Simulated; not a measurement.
**WCl (doublet): PBE, BLYP, r2SCAN, B97M-V, PBE0, B3LYP over vertical spin and charge gaps, def2-QZVPP**

Aim: run WCl (doublet) with these functionals over vertical spin and charge gaps, and hold them against the top wave-function level at the same points.

The runs use an electronic-structure code, Gaussian basis; def2-QZVPP, all electrons in the functionals.

To be run: PBE, BLYP, r2SCAN, B97M-V, PBE0, B3LYP, at charge 0, doublet; charge 0, quartet; charge 1, singlet; charge 1, triplet.

2 further runs of the same task are left out: 2 set aside as unsound or not needed.

## 1. The geometry

The geometry is a PBE0/def2-TZVP stationary point (not a proven minimum). No spin-orbit coupling is included. Elements past krypton take def2 core potentials.

2 atoms, charge 0, spin multiplicity 2.

Atoms are counted from 1 here; the program's logs count them from 0.

Bond lengths: W1–Cl2 2.244 Å.

Coordinates:

```xyz
2

W     0.0000    0.0000    0.0000
Cl    0.0000    0.0000    2.2439
```

No dispersion term is added; B97M-V holds VV10 nonlocal correlation. B3LYP takes the VWN-RPA correlation.

The geometry shown and the zero of energy belong to the point charge 0, doublet. The yardstick, UCCSD(T), and other wave-function levels (R restricted, U unrestricted, valence and pair active spaces) come from earlier runs.

## 2. PBE, charge 0, doublet

Input file in.yaml:

```yaml
crystal:
  periodic: [false, false, false]
  atoms:
    - {symbol: W, position_ang: [0.000000, 0.000000, 0.000000]}
    - {symbol: Cl, position_ang: [0.000000, 0.000000, 2.243923]}
basis:
  gaussian: {orbitals: "def2-QZVPP.json"}
magnetization: {spin_polarized: true, initial_magnetization: 1}
hamiltonian: {xc: {name: PBE}}
output: {orbitals: {seedname: orbitals}}
```

Started as:

```
dft run in.yaml --threads 2 --pin off --events-out ev --progress --plain --max-ram 15360MiB --backend cuda --devices 0, --max-vram 18GiB
```

Log:

```text
Functional definition: PBE
  name "PBE"
  cite "Perdew, Burke & Ernzerhof, Phys. Rev. Lett. 77, 3865 (1996) doi:10.1103/PhysRevLett.77.3865"
  parent pbe
  parameter kappa = 0.804
  parameter beta = 0.06672455060314922
  exchange = pbe_x(kappa = kappa, mu = beta*pi^2/3)
  correlation = pbe_c(beta = beta)
749 factors; their error is unknown
mean field evaluation 1: about -14338.9163 eV, gradient 1.8e1 eV
mean field evaluation 2: about -14323.6433 eV, gradient 4.7e1 eV
mean field evaluation 4: about -14341.2368 eV, gradient 8.0e0 eV
mean field evaluation 8: about -14341.8476 eV, gradient 2.5e0 eV
mean field evaluation 16: about -14341.9052 eV, gradient 1.7e-2 eV
mean field evaluation 32: about -14340.5770 eV, gradient 3.7e-1 eV
mean field evaluation 64: about -14341.5084 eV, gradient 1.2e0 eV
mean field evaluation 96: about -14341.9108 eV, gradient 2.8e-4 eV
mean field evaluation 128: about -14341.6383 eV, gradient 2.7e-2 eV
mean field evaluation 160: about -14341.8022 eV, gradient 2.6e0 eV
mean field evaluation 192: about -14340.9267 eV, gradient 7.5e-1 eV
mean field -14341.91075951 eV, -527.0554991157 hartree, gradient 7.8e-6 eV, S^2 2.430912; 17 other end points of the search recorded, 0 dependent functions left out
reference -14341.91079410 eV, -527.0555003868 hartree; 16, 15 occupied and 135, 136 virtual orbitals, 749 factors
Total energy: -14341.91079410 eV, -527.0555003868 hartree
```

It took 28 s on 1 × H100 (card shared with other runs) with 2 threads of AMD EPYC 7R13, shared host; peak host memory 0.82 GiB.

From the report: ⟨S²⟩ of the determinant 2.431 (pure doublet: 0.75). The determinant is far from a pure spin state, so its energy mixes those of several spin states (harmless only where they are near-degenerate, as at dissociation).

## 3. PBE, charge 0, quartet

Changes to in.yaml since step 2:

```diff
@@ -7,3 +7,3 @@
   gaussian: {orbitals: "def2-QZVPP.json"}
-magnetization: {spin_polarized: true, initial_magnetization: 1}
+magnetization: {spin_polarized: true, initial_magnetization: 3}
 hamiltonian: {xc: {name: PBE}}
```

Launched as before.

Log (excerpt; [...] marks lines left out):

```text
Functional definition: PBE
  name "PBE"
  cite "Perdew, Burke & Ernzerhof, Phys. Rev. Lett. 77, 3865 (1996) doi:10.1103/PhysRevLett.77.3865"
  parent pbe
[...]
749 factors; their error is unknown
[...]
mean field -14342.42300202 eV, -527.0743236807 hartree, gradient 2.5e-5 eV, S^2 4.411434; 15 other end points of the search recorded, 0 dependent functions left out
reference -14342.42303652 eV, -527.0743249487 hartree; 17, 14 occupied and 134, 137 virtual orbitals, 749 factors
Total energy: -14342.42303652 eV, -527.0743249487 hartree
```

Wall time 9.5 s (1 × H100 (card shared with other runs) with 2 threads of AMD EPYC 7R13, shared host); peak host memory 0.82 GiB.

From the report: ⟨S²⟩ of the determinant 4.411 (pure quartet: 3.75). The determinant is far from a pure spin state, so its energy mixes those of several spin states (harmless only where they are near-degenerate, as at dissociation).

From charge 0, doublet: -11.8 kcal/mol.

## 4. PBE, charge 1, singlet

Changes to in.yaml since step 3:

```diff
@@ -7,3 +7,4 @@
   gaussian: {orbitals: "def2-QZVPP.json"}
-magnetization: {spin_polarized: true, initial_magnetization: 3}
+total_charge: 1
+magnetization: {spin_polarized: true, initial_magnetization: 0}
 hamiltonian: {xc: {name: PBE}}
```

Same command.

Log (excerpt; [...] marks lines left out):

```text
Functional definition: PBE
  name "PBE"
  cite "Perdew, Burke & Ernzerhof, Phys. Rev. Lett. 77, 3865 (1996) doi:10.1103/PhysRevLett.77.3865"
  parent pbe
[...]
749 factors; their error is unknown
[...]
mean field -14333.95298078 eV, -526.7630561414 hartree, gradient 2.9e-6 eV, S^2 1.931316; 13 other end points of the search recorded, 0 dependent functions left out
reference -14333.95301495 eV, -526.7630573971 hartree; 15, 15 occupied and 136, 136 virtual orbitals, 749 factors
Total energy: -14333.95301495 eV, -526.7630573971 hartree
```

Run time: 24 s. Hardware: 1 × H100 (card shared with other runs) with 2 threads of AMD EPYC 7R13, shared host; peak host memory 0.84 GiB.

From the report: ⟨S²⟩ of the determinant 1.931 (pure singlet: 0.00). The determinant is far from a pure spin state, so its energy mixes those of several spin states (harmless only where they are near-degenerate, as at dissociation).

From charge 0, doublet: +183.5 kcal/mol.

## 5. PBE, charge 1, triplet

Changes to in.yaml since step 4:

```diff
@@ -8,3 +8,3 @@
 total_charge: 1
-magnetization: {spin_polarized: true, initial_magnetization: 0}
+magnetization: {spin_polarized: true, initial_magnetization: 2}
 hamiltonian: {xc: {name: PBE}}
```

Same command.

Log (excerpt; [...] marks lines left out):

```text
Functional definition: PBE
  name "PBE"
  cite "Perdew, Burke & Ernzerhof, Phys. Rev. Lett. 77, 3865 (1996) doi:10.1103/PhysRevLett.77.3865"
  parent pbe
[...]
749 factors; their error is unknown
[...]
mean field -14334.31433073 eV, -526.7763355071 hartree, gradient 1.6e-6 eV, S^2 2.949763; 10 other end points of the search recorded, 0 dependent functions left out
reference -14334.31436513 eV, -526.7763367712 hartree; 16, 14 occupied and 135, 137 virtual orbitals, 749 factors
Total energy: -14334.31436513 eV, -526.7763367712 hartree
```

Run time: 21 s. Hardware: 1 × H100 (card shared with other runs) with 2 threads of AMD EPYC 7R13, shared host; peak host memory 0.83 GiB.

From the report: ⟨S²⟩ of the determinant 2.950 (pure triplet: 2.00). The determinant is far from a pure spin state, so its energy mixes those of several spin states (harmless only where they are near-degenerate, as at dissociation).

From charge 0, doublet: +175.2 kcal/mol.

## 6. BLYP, charge 0, doublet

Input file in.yaml:

```yaml
crystal:
  periodic: [false, false, false]
  atoms:
    - {symbol: W, position_ang: [0.000000, 0.000000, 0.000000]}
    - {symbol: Cl, position_ang: [0.000000, 0.000000, 2.243923]}
basis:
  gaussian: {orbitals: "def2-QZVPP.json"}
magnetization: {spin_polarized: true, initial_magnetization: 1}
hamiltonian: {xc: {name: BLYP}}
```

Same command.

Log (excerpt; [...] marks lines left out):

```text
Functional definition: BLYP
  name "BLYP"
  cite "Becke, Phys. Rev. A 38, 3098 (1988) doi:10.1103/PhysRevA.38.3098"
  cite "Lee, Yang & Parr, Phys. Rev. B 37, 785 (1988) doi:10.1103/PhysRevB.37.785"
[...]
749 factors; their error is unknown
[...]
mean field -14345.77085515 eV, -527.1973550140 hartree, gradient 1.8e-6 eV, S^2 2.307712; 28 other end points of the search recorded, 0 dependent functions left out
reference -14345.77109992 eV, -527.1973640093 hartree; 16, 15 occupied and 135, 136 virtual orbitals, 749 factors
Total energy: -14345.77109992 eV, -527.1973640093 hartree
```

Run time: 51 s. Hardware: 1 × H100 (card shared with other runs) with 2 threads of AMD EPYC 7R13, shared host; peak host memory 0.83 GiB.

From the report: ⟨S²⟩ of the determinant 2.308 (pure doublet: 0.75). The determinant is far from a pure spin state, so its energy mixes those of several spin states (harmless only where they are near-degenerate, as at dissociation).

## 7. BLYP, charge 0, quartet

Changes to in.yaml since step 6:

```diff
@@ -7,3 +7,3 @@
   gaussian: {orbitals: "def2-QZVPP.json"}
-magnetization: {spin_polarized: true, initial_magnetization: 1}
+magnetization: {spin_polarized: true, initial_magnetization: 3}
 hamiltonian: {xc: {name: BLYP}}
```

Same command.

Log (excerpt; [...] marks lines left out):

```text
Functional definition: BLYP
  name "BLYP"
  cite "Becke, Phys. Rev. A 38, 3098 (1988) doi:10.1103/PhysRevA.38.3098"
  cite "Lee, Yang & Parr, Phys. Rev. B 37, 785 (1988) doi:10.1103/PhysRevB.37.785"
[...]
749 factors; their error is unknown
[...]
mean field -14346.20134040 eV, -527.2131750552 hartree, gradient 1.7e-5 eV, S^2 4.230118; 15 other end points of the search recorded, 0 dependent functions left out
reference -14346.20158398 eV, -527.2131840067 hartree; 17, 14 occupied and 134, 137 virtual orbitals, 749 factors
Total energy: -14346.20158398 eV, -527.2131840067 hartree
```

It took 7 s on 1 × H100 (card shared with other runs) with 2 threads of AMD EPYC 7R13, shared host; peak host memory 0.83 GiB.

From the report: ⟨S²⟩ of the determinant 4.230 (pure quartet: 3.75).

From charge 0, doublet: -9.9 kcal/mol.

## 8. BLYP, charge 1, singlet

Changes to in.yaml since step 7:

```diff
@@ -7,3 +7,4 @@
   gaussian: {orbitals: "def2-QZVPP.json"}
-magnetization: {spin_polarized: true, initial_magnetization: 3}
+total_charge: 1
+magnetization: {spin_polarized: true, initial_magnetization: 0}
 hamiltonian: {xc: {name: BLYP}}
```

Launched as before.

Log (excerpt; [...] marks lines left out):

```text
Functional definition: BLYP
  name "BLYP"
  cite "Becke, Phys. Rev. A 38, 3098 (1988) doi:10.1103/PhysRevA.38.3098"
  cite "Lee, Yang & Parr, Phys. Rev. B 37, 785 (1988) doi:10.1103/PhysRevB.37.785"
[...]
749 factors; their error is unknown
[...]
mean field -14337.94838748 eV, -526.9098846294 hartree, gradient 8.4e-6 eV, S^2 1.897134; 10 other end points of the search recorded, 0 dependent functions left out
reference -14337.94864355 eV, -526.9098940397 hartree; 15, 15 occupied and 136, 136 virtual orbitals, 749 factors
Total energy: -14337.94864355 eV, -526.9098940397 hartree
```

It took 11 s on 1 × H100 (card shared with other runs) with 2 threads of AMD EPYC 7R13, shared host; peak host memory 0.83 GiB.

From the report: ⟨S²⟩ of the determinant 1.897 (pure singlet: 0.00). The determinant is far from a pure spin state, so its energy mixes those of several spin states (harmless only where they are near-degenerate, as at dissociation).

From charge 0, doublet: +180.4 kcal/mol.

## 9. BLYP, charge 1, triplet

Changes to in.yaml since step 8:

```diff
@@ -8,3 +8,3 @@
 total_charge: 1
-magnetization: {spin_polarized: true, initial_magnetization: 0}
+magnetization: {spin_polarized: true, initial_magnetization: 2}
 hamiltonian: {xc: {name: BLYP}}
```

The command is unchanged.

Log (excerpt; [...] marks lines left out):

```text
Functional definition: BLYP
  name "BLYP"
  cite "Becke, Phys. Rev. A 38, 3098 (1988) doi:10.1103/PhysRevA.38.3098"
  cite "Lee, Yang & Parr, Phys. Rev. B 37, 785 (1988) doi:10.1103/PhysRevB.37.785"
[...]
749 factors; their error is unknown
[...]
mean field -14338.23923356 eV, -526.9205730255 hartree, gradient 3.9e-6 eV, S^2 2.921277; 29 other end points of the search recorded, 0 dependent functions left out
reference -14338.23948958 eV, -526.9205824343 hartree; 16, 14 occupied and 135, 137 virtual orbitals, 749 factors
Total energy: -14338.23948958 eV, -526.9205824343 hartree
```

It took 18 s on 1 × H100 (card shared with other runs) with 2 threads of AMD EPYC 7R13, shared host; peak host memory 0.84 GiB.

From the report: ⟨S²⟩ of the determinant 2.921 (pure triplet: 2.00). The determinant is far from a pure spin state, so its energy mixes those of several spin states (harmless only where they are near-degenerate, as at dissociation).

From charge 0, doublet: +173.7 kcal/mol.

## 10. r2SCAN, charge 0, doublet

Input file in.yaml:

```yaml
crystal:
  periodic: [false, false, false]
  atoms:
    - {symbol: W, position_ang: [0.000000, 0.000000, 0.000000]}
    - {symbol: Cl, position_ang: [0.000000, 0.000000, 2.243923]}
basis:
  gaussian: {orbitals: "def2-QZVPP.json"}
magnetization: {spin_polarized: true, initial_magnetization: 1}
hamiltonian: {xc: {name: r2SCAN}}
```

Same command.

Log (excerpt; [...] marks lines left out):

```text
Functional definition: r2SCAN
  name "r2SCAN"
  cite "Furness, Kaplan, Ning, Perdew & Sun, J. Phys. Chem. Lett. 11, 8208 (2020) doi:10.1021/acs.jpclett.0c02405"
  cite "Furness, Kaplan, Ning, Perdew & Sun, J. Phys. Chem. Lett. 11, 9248 (2020) doi:10.1021/acs.jpclett.0c03077"
  parent r2scan
[...]
749 factors; their error is unknown
[...]
mean field -14346.38052954 eV, -527.2197601347 hartree, gradient 3.7e-6 eV, S^2 2.530238; 0 other end points of the search recorded, 0 dependent functions left out
reference -14346.38054826 eV, -527.2197608225 hartree; 16, 15 occupied and 135, 136 virtual orbitals, 749 factors
Total energy: -14346.38054826 eV, -527.2197608225 hartree
```

Run time: 32 s. Hardware: 1 × H100 (card shared with other runs) with 2 threads of AMD EPYC 7R13, shared host; peak host memory 0.87 GiB.

From the report: ⟨S²⟩ of the determinant 2.530 (pure doublet: 0.75). The determinant is far from a pure spin state, so its energy mixes those of several spin states (harmless only where they are near-degenerate, as at dissociation).

## 11. r2SCAN, charge 0, quartet

Changes to in.yaml since step 10:

```diff
@@ -7,3 +7,3 @@
   gaussian: {orbitals: "def2-QZVPP.json"}
-magnetization: {spin_polarized: true, initial_magnetization: 1}
+magnetization: {spin_polarized: true, initial_magnetization: 3}
 hamiltonian: {xc: {name: r2SCAN}}
```

The command is unchanged.

Log (excerpt; [...] marks lines left out):

```text
Functional definition: r2SCAN
  name "r2SCAN"
  cite "Furness, Kaplan, Ning, Perdew & Sun, J. Phys. Chem. Lett. 11, 8208 (2020) doi:10.1021/acs.jpclett.0c02405"
  cite "Furness, Kaplan, Ning, Perdew & Sun, J. Phys. Chem. Lett. 11, 9248 (2020) doi:10.1021/acs.jpclett.0c03077"
  parent r2scan
[...]
749 factors; their error is unknown
[...]
mean field -14346.88190380 eV, -527.2381852989 hartree, gradient 1.0e-5 eV, S^2 4.570872; 8 other end points of the search recorded, 0 dependent functions left out
reference -14346.88192305 eV, -527.2381860064 hartree; 17, 14 occupied and 134, 137 virtual orbitals, 749 factors
Total energy: -14346.88192305 eV, -527.2381860064 hartree
```

It took 11 s on 1 × H100 (card shared with other runs) with 2 threads of AMD EPYC 7R13, shared host; peak host memory 0.85 GiB.

From the report: ⟨S²⟩ of the determinant 4.571 (pure quartet: 3.75). The determinant is far from a pure spin state, so its energy mixes those of several spin states (harmless only where they are near-degenerate, as at dissociation).

From charge 0, doublet: -11.6 kcal/mol.

## 12. r2SCAN, charge 1, singlet

Changes to in.yaml since step 11:

```diff
@@ -7,3 +7,4 @@
   gaussian: {orbitals: "def2-QZVPP.json"}
-magnetization: {spin_polarized: true, initial_magnetization: 3}
+total_charge: 1
+magnetization: {spin_polarized: true, initial_magnetization: 0}
 hamiltonian: {xc: {name: r2SCAN}}
```

Launched as before.

Log (excerpt; [...] marks lines left out):

```text
Functional definition: r2SCAN
  name "r2SCAN"
  cite "Furness, Kaplan, Ning, Perdew & Sun, J. Phys. Chem. Lett. 11, 8208 (2020) doi:10.1021/acs.jpclett.0c02405"
  cite "Furness, Kaplan, Ning, Perdew & Sun, J. Phys. Chem. Lett. 11, 9248 (2020) doi:10.1021/acs.jpclett.0c03077"
  parent r2scan
[...]
749 factors; their error is unknown
[...]
mean field -14338.35017239 eV, -526.9246499526 hartree, gradient 7.8e-6 eV, S^2 1.959634; 10 other end points of the search recorded, 0 dependent functions left out
reference -14338.35018465 eV, -526.9246504030 hartree; 15, 15 occupied and 136, 136 virtual orbitals, 749 factors
Total energy: -14338.35018465 eV, -526.9246504030 hartree
```

Wall time 27 s (1 × H100 (card shared with other runs) with 2 threads of AMD EPYC 7R13, shared host); peak host memory 0.89 GiB.

From the report: ⟨S²⟩ of the determinant 1.960 (pure singlet: 0.00). The determinant is far from a pure spin state, so its energy mixes those of several spin states (harmless only where they are near-degenerate, as at dissociation).

From charge 0, doublet: +185.2 kcal/mol.

## 13. r2SCAN, charge 1, triplet

Changes to in.yaml since step 12:

```diff
@@ -8,3 +8,3 @@
 total_charge: 1
-magnetization: {spin_polarized: true, initial_magnetization: 0}
+magnetization: {spin_polarized: true, initial_magnetization: 2}
 hamiltonian: {xc: {name: r2SCAN}}
```

Launched as before.

Log (excerpt; [...] marks lines left out):

```text
Functional definition: r2SCAN
  name "r2SCAN"
  cite "Furness, Kaplan, Ning, Perdew & Sun, J. Phys. Chem. Lett. 11, 8208 (2020) doi:10.1021/acs.jpclett.0c02405"
  cite "Furness, Kaplan, Ning, Perdew & Sun, J. Phys. Chem. Lett. 11, 9248 (2020) doi:10.1021/acs.jpclett.0c03077"
  parent r2scan
[...]
749 factors; their error is unknown
[...]
mean field -14338.72309835 eV, -526.9383547289 hartree, gradient 1.7e-5 eV, S^2 2.975092; 7 other end points of the search recorded, 0 dependent functions left out
reference -14338.72311056 eV, -526.9383551776 hartree; 16, 14 occupied and 135, 137 virtual orbitals, 749 factors
Total energy: -14338.72311056 eV, -526.9383551776 hartree
```

Wall time 20 s (1 × H100 (card shared with other runs) with 2 threads of AMD EPYC 7R13, shared host); peak host memory 0.88 GiB.

From the report: ⟨S²⟩ of the determinant 2.975 (pure triplet: 2.00). The determinant is far from a pure spin state, so its energy mixes those of several spin states (harmless only where they are near-degenerate, as at dissociation).

From charge 0, doublet: +176.6 kcal/mol.

## 14. B97M-V, charge 0, doublet

Input file in.yaml:

```yaml
crystal:
  periodic: [false, false, false]
  atoms:
    - {symbol: W, position_ang: [0.000000, 0.000000, 0.000000]}
    - {symbol: Cl, position_ang: [0.000000, 0.000000, 2.243923]}
basis:
  gaussian: {orbitals: "def2-QZVPP.json"}
magnetization: {spin_polarized: true, initial_magnetization: 1}
hamiltonian: {xc: {name: B97M-V}}
```

The command is unchanged.

Log (excerpt; [...] marks lines left out):

```text
Functional definition: B97M-V
  name "B97M-V"
  cite "Mardirossian & Head-Gordon, J. Chem. Phys. 142, 074111 (2015) doi:10.1063/1.4907719"
  cite "Becke, J. Chem. Phys. 107, 8554 (1997) doi:10.1063/1.475007"
  cite "Vydrov & Van Voorhis, J. Chem. Phys. 133, 244103 (2010) doi:10.1063/1.3521275"
  # Of w^i u^j: cxij and so on, Table III.
[...]
  gx(w, u) = cx00 + cx01*u + cx02*u^2 + (cx10 + cx11*u)*w
  gss(w, u) = css00 + css02*u^2 + css10*w + (css32*w^3 + css42*w^4)*u^2
  gos(w, u) = cos00 + cos01*u + cos03*u^3 + cos10*w + cos32*w^3*u^2
[...]
      + integral(e_c_pw_mod_opposite_spin*gos(b97_w_opposite, b97_u_opposite)) + vv10(b, c)
749 factors; their error is unknown
[...]
mean field -14342.44440948 eV, -527.0751103905 hartree, gradient 8.5e-6 eV, S^2 2.242563; 10 other end points of the search recorded, 0 dependent functions left out
reference -14342.44446001 eV, -527.0751122474 hartree; 16, 15 occupied and 135, 136 virtual orbitals, 749 factors
Total energy: -14342.44446001 eV, -527.0751122474 hartree
```

Run time: 83 s. Hardware: 1 × H100 (card shared with other runs) with 2 threads of AMD EPYC 7R13, shared host; peak host memory 0.97 GiB.

From the report: ⟨S²⟩ of the determinant 2.243 (pure doublet: 0.75). The determinant is far from a pure spin state, so its energy mixes those of several spin states (harmless only where they are near-degenerate, as at dissociation).

## 15. B97M-V, charge 0, quartet

Changes to in.yaml since step 14:

```diff
@@ -7,3 +7,3 @@
   gaussian: {orbitals: "def2-QZVPP.json"}
-magnetization: {spin_polarized: true, initial_magnetization: 1}
+magnetization: {spin_polarized: true, initial_magnetization: 3}
 hamiltonian: {xc: {name: B97M-V}}
```

Same command.

Log (excerpt; [...] marks lines left out):

```text
Functional definition: B97M-V
  name "B97M-V"
  cite "Mardirossian & Head-Gordon, J. Chem. Phys. 142, 074111 (2015) doi:10.1063/1.4907719"
  cite "Becke, J. Chem. Phys. 107, 8554 (1997) doi:10.1063/1.475007"
  cite "Vydrov & Van Voorhis, J. Chem. Phys. 133, 244103 (2010) doi:10.1063/1.3521275"
  # Of w^i u^j: cxij and so on, Table III.
[...]
  gx(w, u) = cx00 + cx01*u + cx02*u^2 + (cx10 + cx11*u)*w
  gss(w, u) = css00 + css02*u^2 + css10*w + (css32*w^3 + css42*w^4)*u^2
  gos(w, u) = cos00 + cos01*u + cos03*u^3 + cos10*w + cos32*w^3*u^2
[...]
      + integral(e_c_pw_mod_opposite_spin*gos(b97_w_opposite, b97_u_opposite)) + vv10(b, c)
749 factors; their error is unknown
[...]
mean field -14343.06566413 eV, -527.0979410775 hartree, gradient 1.5e-5 eV, S^2 4.334277; 13 other end points of the search recorded, 0 dependent functions left out
reference -14343.06571456 eV, -527.0979429311 hartree; 17, 14 occupied and 134, 137 virtual orbitals, 749 factors
Total energy: -14343.06571456 eV, -527.0979429311 hartree
```

Wall time 20 s (1 × H100 (card shared with other runs) with 2 threads of AMD EPYC 7R13, shared host); peak host memory 0.95 GiB.

From the report: ⟨S²⟩ of the determinant 4.334 (pure quartet: 3.75). The determinant is far from a pure spin state, so its energy mixes those of several spin states (harmless only where they are near-degenerate, as at dissociation).

From charge 0, doublet: -14.3 kcal/mol.

[end of part 1 of 2]
